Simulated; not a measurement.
**AsH₂ (doublet): PBE, r2SCAN, PBE0 over a scan of the distance As1–H3, cc-pVDZ**

Aim: run AsH₂ (doublet) with these functionals over a scan of the distance As1–H3, and hold them against the top wave-function level at the same points.

Computed with an electronic-structure code, Gaussian basis. Level: cc-pVDZ, all electrons in the functionals.

The runs, in order: PBE, r2SCAN, PBE0, at 1.233 Å; 1.394 Å; 1.526 Å; 1.713 Å; 1.818 Å; 2.079 Å; 2.431 Å; 2.836 Å; 3.427 Å; 4.183 Å; 5.152 Å.

17 further runs of the same task are left out: 13 that didn't finish, 4 set aside as unsound or not needed. Runs told in other sessions of the task aren't counted.

## (1) What is computed

The geometry derives from a PBE0/def2-TZVP stationary point (not a proven minimum). One bond is set to the value named and the two fragments are kept rigid. No spin-orbit coupling is included. The filled d shell of As may be among the frozen orbitals whatever the setting's name suggests.

3 atoms, charge 0, spin multiplicity 2.

Atoms are counted from 1 here; the program's logs count them from 0.

Bond lengths: As1–H2 1.526 Å, As1–H3 1.526 Å. Angles: H2–As1–H3 90.7°.

No dispersion term is added.

The geometry shown and the zero of energy belong to the point 1.526 Å. The yardstick, FCI, and other wave-function levels (R restricted, U unrestricted, valence and pair active spaces) come from earlier runs.

## (2) PBE, 1.233 Å

Contents of in.yaml:

```yaml
crystal:
  periodic: [false, false, false]
  atoms:
    - {symbol: As, position_ang: [0.000000, -0.025403, 0.002734]}
    - {symbol: H, position_ang: [0.000000, 1.047202, -1.083161]}
    - {symbol: H, position_ang: [0.000000, 0.841067, 0.879956]}
basis:
  gaussian: {orbitals: cc-pVDZ}
magnetization: {spin_polarized: true, initial_magnetization: 1}
hamiltonian: {xc: {name: PBE}}
output: {orbitals: {seedname: orbitals}}
```

Run with:

```
dft run in.yaml --threads 1 --pin off --events-out ev --progress --plain --max-ram 2393MiB
```

What it wrote, shortened:

```text
Functional definition: PBE
  name "PBE"
  cite "Perdew, Burke & Ernzerhof, Phys. Rev. Lett. 77, 3865 (1996) doi:10.1103/PhysRevLett.77.3865"
  parent pbe
[...]
415 factors; integrals over basis functions are off by at most 1.1e-3 eV
[...]
mean field -60861.32777384 eV, -2236.6125423990 hartree, gradient 1.7e-5 eV, S^2 0.752544; 0 other end points of the search recorded, 0 dependent functions left out
reference -60861.32779507 eV, -2236.6125431793 hartree; 18, 17 occupied and 19, 20 virtual orbitals, 415 factors
Total energy: -60861.32779507 eV, -2236.6125431793 hartree
```

Run time: 0.72 s. Hardware: 1 thread of Arm Neoverse V2, shared host.

From the report: ⟨S²⟩ of the determinant 0.753 (pure doublet: 0.75).

## (3) PBE, 1.394 Å

Contents of in.yaml:

```yaml
crystal:
  periodic: [false, false, false]
  atoms:
    - {symbol: As, position_ang: [0.000000, -0.026886, 0.001233]}
    - {symbol: H, position_ang: [0.000000, 1.045719, -1.084662]}
    - {symbol: H, position_ang: [0.000000, 0.952724, 0.992999]}
basis:
  gaussian: {orbitals: cc-pVDZ}
magnetization: {spin_polarized: true, initial_magnetization: 1}
hamiltonian: {xc: {name: PBE}}
output: {orbitals: {seedname: orbitals}}
```

Launched as before.

What it wrote, shortened:

```text
Functional definition: PBE
  name "PBE"
  cite "Perdew, Burke & Ernzerhof, Phys. Rev. Lett. 77, 3865 (1996) doi:10.1103/PhysRevLett.77.3865"
  parent pbe
[...]
415 factors; integrals over basis functions are off by at most 1.1e-3 eV
[...]
mean field -60862.44204941 eV, -2236.6534912708 hartree, gradient 1.9e-5 eV, S^2 0.752639; 0 other end points of the search recorded, 0 dependent functions left out
reference -60862.44207064 eV, -2236.6534920511 hartree; 18, 17 occupied and 19, 20 virtual orbitals, 415 factors
Total energy: -60862.44207064 eV, -2236.6534920511 hartree
```

Wall time 0.72 s (1 thread of Arm Neoverse V2, shared host).

From the report: ⟨S²⟩ of the determinant 0.753 (pure doublet: 0.75).

## (4) PBE, 1.526 Å

Contents of in.yaml:

```yaml
crystal:
  periodic: [false, false, false]
  atoms:
    - {symbol: As, position_ang: [0.000000, -0.028104, 0.000000]}
    - {symbol: H, position_ang: [0.000000, 1.044500, -1.085896]}
    - {symbol: H, position_ang: [0.000000, 1.044492, 1.085904]}
basis:
  gaussian: {orbitals: cc-pVDZ}
magnetization: {spin_polarized: true, initial_magnetization: 1}
hamiltonian: {xc: {name: PBE}}
output: {orbitals: {seedname: orbitals}}
```

The command is unchanged.

What it wrote, shortened:

```text
Functional definition: PBE
  name "PBE"
  cite "Perdew, Burke & Ernzerhof, Phys. Rev. Lett. 77, 3865 (1996) doi:10.1103/PhysRevLett.77.3865"
  parent pbe
[...]
417 factors; integrals over basis functions are off by at most 7.0e-4 eV
[...]
mean field -60862.68653248 eV, -2236.6624758578 hartree, gradient 3.2e-5 eV, S^2 0.752809; 0 other end points of the search recorded, 0 dependent functions left out
reference -60862.68655363 eV, -2236.6624766353 hartree; 18, 17 occupied and 19, 20 virtual orbitals, 417 factors
Total energy: -60862.68655363 eV, -2236.6624766353 hartree
```

Run time: 0.72 s. Hardware: 1 thread of Arm Neoverse V2, shared host.

From the report: ⟨S²⟩ of the determinant 0.753 (pure doublet: 0.75).

## (5) PBE, 1.713 Å

Contents of in.yaml:

```yaml
crystal:
  periodic: [false, false, false]
  atoms:
    - {symbol: As, position_ang: [0.000000, -0.029822, -0.001740]}
    - {symbol: H, position_ang: [0.000000, 1.042783, -1.087635]}
    - {symbol: H, position_ang: [0.000000, 1.173960, 1.216980]}
basis:
  gaussian: {orbitals: cc-pVDZ}
magnetization: {spin_polarized: true, initial_magnetization: 1}
hamiltonian: {xc: {name: PBE}}
output: {orbitals: {seedname: orbitals}}
```

Same command.

What it wrote, shortened:

```text
Functional definition: PBE
  name "PBE"
  cite "Perdew, Burke & Ernzerhof, Phys. Rev. Lett. 77, 3865 (1996) doi:10.1103/PhysRevLett.77.3865"
  parent pbe
[...]
416 factors; integrals over basis functions are off by at most 1.2e-3 eV
[...]
mean field -60862.51658244 eV, -2236.6562303091 hartree, gradient 5.6e-5 eV, S^2 0.753365; 0 other end points of the search recorded, 0 dependent functions left out
reference -60862.51660423 eV, -2236.6562311101 hartree; 18, 17 occupied and 19, 20 virtual orbitals, 416 factors
Total energy: -60862.51660423 eV, -2236.6562311101 hartree
```

Run time: 0.75 s. Hardware: 1 thread of Arm Neoverse V2, shared host.

From the report: ⟨S²⟩ of the determinant 0.753 (pure doublet: 0.75).

From 1.526 Å: +16.4 kJ/mol.

## (6) PBE, 1.818 Å

Contents of in.yaml:

```yaml
crystal:
  periodic: [false, false, false]
  atoms:
    - {symbol: As, position_ang: [0.000000, -0.030789, -0.002719]}
    - {symbol: H, position_ang: [0.000000, 1.041816, -1.088614]}
    - {symbol: H, position_ang: [0.000000, 1.246780, 1.290704]}
basis:
  gaussian: {orbitals: cc-pVDZ}
magnetization: {spin_polarized: true, initial_magnetization: 1}
hamiltonian: {xc: {name: PBE}}
output: {orbitals: {seedname: orbitals}}
```

Same command.

What it wrote, shortened:

```text
Functional definition: PBE
  name "PBE"
  cite "Perdew, Burke & Ernzerhof, Phys. Rev. Lett. 77, 3865 (1996) doi:10.1103/PhysRevLett.77.3865"
  parent pbe
[...]
417 factors; integrals over basis functions are off by at most 1.1e-3 eV
[...]
mean field -60862.28659729 eV, -2236.6477785110 hartree, gradient 5.0e-5 eV, S^2 0.754004; 0 other end points of the search recorded, 0 dependent functions left out
reference -60862.28661941 eV, -2236.6477793236 hartree; 18, 17 occupied and 19, 20 virtual orbitals, 417 factors
Total energy: -60862.28661941 eV, -2236.6477793236 hartree
```

Wall time 0.75 s (1 thread of Arm Neoverse V2, shared host).

From the report: ⟨S²⟩ of the determinant 0.754 (pure doublet: 0.75).

From 1.526 Å: +38.6 kJ/mol.

## (7) PBE, 2.079 Å

Contents of in.yaml:

```yaml
crystal:
  periodic: [false, false, false]
  atoms:
    - {symbol: As, position_ang: [0.000000, -0.033192, -0.005151]}
    - {symbol: H, position_ang: [0.000000, 1.039413, -1.091046]}
    - {symbol: H, position_ang: [0.000000, 1.427790, 1.473960]}
basis:
  gaussian: {orbitals: cc-pVDZ}
magnetization: {spin_polarized: true, initial_magnetization: 1}
hamiltonian: {xc: {name: PBE}}
output: {orbitals: {seedname: orbitals}}
```

Launched as before.

What it wrote, shortened:

```text
Functional definition: PBE
  name "PBE"
  cite "Perdew, Burke & Ernzerhof, Phys. Rev. Lett. 77, 3865 (1996) doi:10.1103/PhysRevLett.77.3865"
  parent pbe
[...]
416 factors; integrals over basis functions are off by at most 1.4e-3 eV
[...]
mean field -60861.56799382 eV, -2236.6213703205 hartree, gradient 5.3e-5 eV, S^2 0.758660; 0 other end points of the search recorded, 0 dependent functions left out
reference -60861.56801675 eV, -2236.6213711631 hartree; 18, 17 occupied and 19, 20 virtual orbitals, 416 factors
Total energy: -60861.56801675 eV, -2236.6213711631 hartree
```

Run time: 0.79 s. Hardware: 1 thread of Arm Neoverse V2, shared host.

From the report: ⟨S²⟩ of the determinant 0.759 (pure doublet: 0.75).

From 1.526 Å: +107.9 kJ/mol.

## (8) PBE, 2.431 Å

Contents of in.yaml:

```yaml
crystal:
  periodic: [false, false, false]
  atoms:
    - {symbol: As, position_ang: [0.000000, -0.036433, -0.008432]}
    - {symbol: H, position_ang: [0.000000, 1.036172, -1.094327]}
    - {symbol: H, position_ang: [0.000000, 1.671912, 1.721111]}
basis:
  gaussian: {orbitals: cc-pVDZ}
magnetization: {spin_polarized: true, initial_magnetization: 1}
hamiltonian: {xc: {name: PBE}}
output: {orbitals: {seedname: orbitals}}
```

Launched as before.

What it wrote, shortened:

```text
Functional definition: PBE
  name "PBE"
  cite "Perdew, Burke & Ernzerhof, Phys. Rev. Lett. 77, 3865 (1996) doi:10.1103/PhysRevLett.77.3865"
  parent pbe
[...]
417 factors; integrals over basis functions are off by at most 1.0e-3 eV
[...]
mean field -60860.61360538 eV, -2236.5862971921 hartree, gradient 3.8e-5 eV, S^2 0.831634; 2 other end points of the search recorded, 0 dependent functions left out
reference -60860.61362991 eV, -2236.5862980937 hartree; 18, 17 occupied and 19, 20 virtual orbitals, 417 factors
Total energy: -60860.61362991 eV, -2236.5862980937 hartree
```

Wall time 0.9 s (1 thread of Arm Neoverse V2, shared host).

From the report: ⟨S²⟩ of the determinant 0.832 (pure doublet: 0.75).

From 1.526 Å: +200.0 kJ/mol.

## (9) PBE, 2.836 Å

Contents of in.yaml:

```yaml
crystal:
  periodic: [false, false, false]
  atoms:
    - {symbol: As, position_ang: [0.000000, -0.040161, -0.012207]}
    - {symbol: H, position_ang: [0.000000, 1.032444, -1.098102]}
    - {symbol: H, position_ang: [0.000000, 1.952790, 2.005475]}
basis:
  gaussian: {orbitals: cc-pVDZ}
magnetization: {spin_polarized: true, initial_magnetization: 1}
hamiltonian: {xc: {name: PBE}}
output: {orbitals: {seedname: orbitals}}
```

Launched as before.

What it wrote, shortened:

```text
Functional definition: PBE
  name "PBE"
  cite "Perdew, Burke & Ernzerhof, Phys. Rev. Lett. 77, 3865 (1996) doi:10.1103/PhysRevLett.77.3865"
  parent pbe
[...]
417 factors; integrals over basis functions are off by at most 1.0e-3 eV
[...]
mean field -60859.93164919 eV, -2236.5612357643 hartree, gradient 1.4e-5 eV, S^2 1.359393; 6 other end points of the search recorded, 0 dependent functions left out
reference -60859.93167666 eV, -2236.5612367739 hartree; 18, 17 occupied and 19, 20 virtual orbitals, 417 factors
Total energy: -60859.93167666 eV, -2236.5612367739 hartree
```

It took 2.3 s on 1 thread of Arm Neoverse V2, shared host.

From the report: ⟨S²⟩ of the determinant 1.359 (pure doublet: 0.75). The determinant of PBE (⟨S²⟩ 1.36) is far from a pure spin state, so its energy mixes those of several spin states; that is harmless only where they are near-degenerate.

From 1.526 Å: +265.8 kJ/mol.

## (10) PBE, 3.427 Å

Contents of in.yaml:

```yaml
crystal:
  periodic: [false, false, false]
  atoms:
    - {symbol: As, position_ang: [0.000000, -0.045602, -0.017716]}
    - {symbol: H, position_ang: [0.000000, 1.027003, -1.103611]}
    - {symbol: H, position_ang: [0.000000, 2.362665, 2.420436]}
basis:
  gaussian: {orbitals: cc-pVDZ}
magnetization: {spin_polarized: true, initial_magnetization: 1}
hamiltonian: {xc: {name: PBE}}
output: {orbitals: {seedname: orbitals}}
```

Same command.

What it wrote, shortened:

```text
Functional definition: PBE
  name "PBE"
  cite "Perdew, Burke & Ernzerhof, Phys. Rev. Lett. 77, 3865 (1996) doi:10.1103/PhysRevLett.77.3865"
  parent pbe
[...]
418 factors; integrals over basis functions are off by at most 1.0e-3 eV
[...]
mean field -60859.64048727 eV, -2236.5505357614 hartree, gradient 5.0e-5 eV, S^2 1.690180; 6 other end points of the search recorded, 0 dependent functions left out
reference -60859.64051768 eV, -2236.5505368787 hartree; 18, 17 occupied and 19, 20 virtual orbitals, 418 factors
Total energy: -60859.64051768 eV, -2236.5505368787 hartree
```

It took 2.2 s on 1 thread of Arm Neoverse V2, shared host.

From the report: ⟨S²⟩ of the determinant 1.690 (pure doublet: 0.75). The determinant of PBE (⟨S²⟩ 1.69) is far from a pure spin state, so its energy mixes those of several spin states; that is harmless only where they are near-degenerate.

From 1.526 Å: +293.9 kJ/mol.

## (11) PBE, 4.183 Å

Contents of in.yaml:

```yaml
crystal:
  periodic: [false, false, false]
  atoms:
    - {symbol: As, position_ang: [0.000000, -0.052562, -0.024762]}
    - {symbol: H, position_ang: [0.000000, 1.020043, -1.110657]}
    - {symbol: H, position_ang: [0.000000, 2.886971, 2.951248]}
basis:
  gaussian: {orbitals: cc-pVDZ}
magnetization: {spin_polarized: true, initial_magnetization: 1}
hamiltonian: {xc: {name: PBE}}
output: {orbitals: {seedname: orbitals}}
```

Launched as before.

What it wrote, shortened:

```text
Functional definition: PBE
  name "PBE"
  cite "Perdew, Burke & Ernzerhof, Phys. Rev. Lett. 77, 3865 (1996) doi:10.1103/PhysRevLett.77.3865"
  parent pbe
[...]
416 factors; integrals over basis functions are off by at most 1.0e-3 eV
[...]
mean field -60859.57756710 eV, -2236.5482234876 hartree, gradient 5.9e-5 eV, S^2 1.747212; 5 other end points of the search recorded, 0 dependent functions left out
reference -60859.57760042 eV, -2236.5482247120 hartree; 18, 17 occupied and 19, 20 virtual orbitals, 416 factors
Total energy: -60859.57760042 eV, -2236.5482247120 hartree
```

Wall time 2.7 s (1 thread of Arm Neoverse V2, shared host).

From the report: ⟨S²⟩ of the determinant 1.747 (pure doublet: 0.75). The determinant of PBE (⟨S²⟩ 1.75) is far from a pure spin state, so its energy mixes those of several spin states; that is harmless only where they are near-degenerate.

From 1.526 Å: +300.0 kJ/mol.

## (12) PBE, 5.152 Å

Contents of in.yaml:

```yaml
crystal:
  periodic: [false, false, false]
  atoms:
    - {symbol: As, position_ang: [0.000000, -0.061483, -0.033794]}
    - {symbol: H, position_ang: [0.000000, 1.011122, -1.119689]}
    - {symbol: H, position_ang: [0.000000, 3.558998, 3.631615]}
basis:
  gaussian: {orbitals: cc-pVDZ}
magnetization: {spin_polarized: true, initial_magnetization: 1}
hamiltonian: {xc: {name: PBE}}
output: {orbitals: {seedname: orbitals}}
```

The command is unchanged.

What it wrote, shortened:

```text
Functional definition: PBE
  name "PBE"
  cite "Perdew, Burke & Ernzerhof, Phys. Rev. Lett. 77, 3865 (1996) doi:10.1103/PhysRevLett.77.3865"
  parent pbe
[...]
415 factors; integrals over basis functions are off by at most 1.0e-3 eV
[...]
mean field -60859.56666765 eV, -2236.5478229403 hartree, gradient 8.1e-5 eV, S^2 1.753527; 5 other end points of the search recorded, 0 dependent functions left out
reference -60859.56670446 eV, -2236.5478242931 hartree; 18, 17 occupied and 19, 20 virtual orbitals, 415 factors
Total energy: -60859.56670446 eV, -2236.5478242931 hartree
```

It took 3.4 s on 1 thread of Arm Neoverse V2, shared host.

From the report: ⟨S²⟩ of the determinant 1.754 (pure doublet: 0.75). The determinant of PBE (⟨S²⟩ 1.75) is far from a pure spin state, so its energy mixes those of several spin states; that is harmless only where they are near-degenerate.

From 1.526 Å: +301.0 kJ/mol.

## (13) r2SCAN, 1.233 Å

Contents of in.yaml:

```yaml
crystal:
  periodic: [false, false, false]
  atoms:
    - {symbol: As, position_ang: [0.000000, -0.025403, 0.002734]}
    - {symbol: H, position_ang: [0.000000, 1.047202, -1.083161]}
    - {symbol: H, position_ang: [0.000000, 0.841067, 0.879956]}
basis:
  gaussian: {orbitals: cc-pVDZ}
magnetization: {spin_polarized: true, initial_magnetization: 1}
hamiltonian: {xc: {name: r2SCAN}}
output: {forces: true}
```

Launched as before.

What it wrote:

```text
Functional definition: r2SCAN
  name "r2SCAN"
  cite "Furness, Kaplan, Ning, Perdew & Sun, J. Phys. Chem. Lett. 11, 8208 (2020) doi:10.1021/acs.jpclett.0c02405"
  cite "Furness, Kaplan, Ning, Perdew & Sun, J. Phys. Chem. Lett. 11, 9248 (2020) doi:10.1021/acs.jpclett.0c03077"
  parent r2scan
  parameter k0 = 0.174
  parameter k1 = 0.065
  parameter a1 = 4.9479
  exchange = r2scan_x(k0 = k0, k1 = k1, a1 = a1)
  correlation = r2scan_c
415 factors; integrals over basis functions are off by at most 1.1e-3 eV
mean field evaluation 1: about -60870.1411 eV, gradient 6.1e0 eV
mean field evaluation 2: about -60870.3740 eV, gradient 3.0e0 eV
mean field evaluation 4: about -60870.4384 eV, gradient 1.2e-1 eV
mean field evaluation 8: about -60870.4365 eV, gradient 8.9e-3 eV
mean field -60870.43650510 eV, -2236.9472820986 hartree, gradient 5.5e-5 eV, S^2 0.754918; 0 other end points of the search recorded, 0 dependent functions left out
the calculation of the forces begins
reference -60870.43651208 eV, -2236.9472823552 hartree; 18, 17 occupied and 19, 20 virtual orbitals, 415 factors
Total energy: -60870.43651208 eV, -2236.9472823552 hartree
Atom 0 at     0.000000    -0.025403     0.002734 Å, force    -0.000000    -7.500198    -7.630975 eV/Å
Atom 1 at     0.000000     1.047202    -1.083161 Å, force    -0.000000    -0.007930    -0.082980 eV/Å
Atom 2 at     0.000000     0.841067     0.879956 Å, force     0.000000     7.508128     7.713955 eV/Å
Dipole moment:    -0.000000     0.156613     0.066951 e Å
```

Wall time 1.9 s (1 thread of Arm Neoverse V2, shared host).

From the report: ⟨S²⟩ of the determinant 0.755 (pure doublet: 0.75).

## (14) r2SCAN, 1.394 Å

Contents of in.yaml:

```yaml
crystal:
  periodic: [false, false, false]
  atoms:
    - {symbol: As, position_ang: [0.000000, -0.026886, 0.001233]}
    - {symbol: H, position_ang: [0.000000, 1.045719, -1.084662]}
    - {symbol: H, position_ang: [0.000000, 0.952724, 0.992999]}
basis:
  gaussian: {orbitals: cc-pVDZ}
magnetization: {spin_polarized: true, initial_magnetization: 1}
hamiltonian: {xc: {name: r2SCAN}}
output: {forces: true}
```

The command is unchanged.

What it wrote:

```text
Functional definition: r2SCAN
  name "r2SCAN"
  cite "Furness, Kaplan, Ning, Perdew & Sun, J. Phys. Chem. Lett. 11, 8208 (2020) doi:10.1021/acs.jpclett.0c02405"
  cite "Furness, Kaplan, Ning, Perdew & Sun, J. Phys. Chem. Lett. 11, 9248 (2020) doi:10.1021/acs.jpclett.0c03077"
  parent r2scan
  parameter k0 = 0.174
  parameter k1 = 0.065
  parameter a1 = 4.9479
  exchange = r2scan_x(k0 = k0, k1 = k1, a1 = a1)
  correlation = r2scan_c
415 factors; integrals over basis functions are off by at most 1.1e-3 eV
mean field evaluation 1: about -60871.2769 eV, gradient 5.3e0 eV
mean field evaluation 2: about -60871.4608 eV, gradient 2.4e0 eV
mean field evaluation 4: about -60871.5075 eV, gradient 1.9e-1 eV
mean field evaluation 8: about -60871.5038 eV, gradient 9.1e-3 eV
mean field -60871.50384912 eV, -2236.9865062679 hartree, gradient 4.7e-5 eV, S^2 0.755061; 0 other end points of the search recorded, 0 dependent functions left out
the calculation of the forces begins
reference -60871.50385611 eV, -2236.9865065247 hartree; 18, 17 occupied and 19, 20 virtual orbitals, 415 factors
Total energy: -60871.50385611 eV, -2236.9865065247 hartree
Atom 0 at     0.000000    -0.026886     0.001233 Å, force    -0.000000    -2.368805    -2.317163 eV/Å
Atom 1 at     0.000000     1.045719    -1.084662 Å, force     0.000000     0.041126    -0.065188 eV/Å
Atom 2 at     0.000000     0.952724     0.992999 Å, force    -0.000000     2.327679     2.382350 eV/Å
Dipole moment:     0.000000     0.122789     0.031978 e Å
```

It took 2 s on 1 thread of Arm Neoverse V2, shared host.

From the report: ⟨S²⟩ of the determinant 0.755 (pure doublet: 0.75).

## (15) r2SCAN, 1.526 Å

Contents of in.yaml:

```yaml
crystal:
  periodic: [false, false, false]
  atoms:
    - {symbol: As, position_ang: [0.000000, -0.028104, 0.000000]}
    - {symbol: H, position_ang: [0.000000, 1.044500, -1.085896]}
    - {symbol: H, position_ang: [0.000000, 1.044492, 1.085904]}
basis:
  gaussian: {orbitals: cc-pVDZ}
magnetization: {spin_polarized: true, initial_magnetization: 1}
hamiltonian: {xc: {name: r2SCAN}}
```

Launched as before.

What it wrote, shortened:

```text
Functional definition: r2SCAN
  name "r2SCAN"
  cite "Furness, Kaplan, Ning, Perdew & Sun, J. Phys. Chem. Lett. 11, 8208 (2020) doi:10.1021/acs.jpclett.0c02405"
  cite "Furness, Kaplan, Ning, Perdew & Sun, J. Phys. Chem. Lett. 11, 9248 (2020) doi:10.1021/acs.jpclett.0c03077"
  parent r2scan
[...]
417 factors; integrals over basis functions are off by at most 7.0e-4 eV
[...]
mean field -60871.70966977 eV, -2236.9940700373 hartree, gradient 7.1e-5 eV, S^2 0.755287; 0 other end points of the search recorded, 0 dependent functions left out
reference -60871.70967689 eV, -2236.9940702991 hartree; 18, 17 occupied and 19, 20 virtual orbitals, 417 factors
Total energy: -60871.70967689 eV, -2236.9940702991 hartree
```

It took 1.7 s on 1 thread of Arm Neoverse V2, shared host.

From the report: ⟨S²⟩ of the determinant 0.755 (pure doublet: 0.75).

## (16) r2SCAN, 1.713 Å

Contents of in.yaml:

```yaml
crystal:
  periodic: [false, false, false]
  atoms:
    - {symbol: As, position_ang: [0.000000, -0.029822, -0.001740]}
    - {symbol: H, position_ang: [0.000000, 1.042783, -1.087635]}
    - {symbol: H, position_ang: [0.000000, 1.173960, 1.216980]}
basis:
  gaussian: {orbitals: cc-pVDZ}
magnetization: {spin_polarized: true, initial_magnetization: 1}
hamiltonian: {xc: {name: r2SCAN}}
```

Same command.

What it wrote, shortened:

```text
Functional definition: r2SCAN
  name "r2SCAN"
  cite "Furness, Kaplan, Ning, Perdew & Sun, J. Phys. Chem. Lett. 11, 8208 (2020) doi:10.1021/acs.jpclett.0c02405"
  cite "Furness, Kaplan, Ning, Perdew & Sun, J. Phys. Chem. Lett. 11, 9248 (2020) doi:10.1021/acs.jpclett.0c03077"
  parent r2scan
[...]
416 factors; integrals over basis functions are off by at most 1.2e-3 eV
[...]
mean field -60871.48806780 eV, -2236.9859263150 hartree, gradient 9.3e-6 eV, S^2 0.756054; 0 other end points of the search recorded, 0 dependent functions left out
reference -60871.48807499 eV, -2236.9859265792 hartree; 18, 17 occupied and 19, 20 virtual orbitals, 416 factors
Total energy: -60871.48807499 eV, -2236.9859265792 hartree
```

Wall time 1.9 s (1 thread of Arm Neoverse V2, shared host).

From the report: ⟨S²⟩ of the determinant 0.756 (pure doublet: 0.75).

From 1.526 Å: +21.4 kJ/mol.

[end of part 1 of 3]
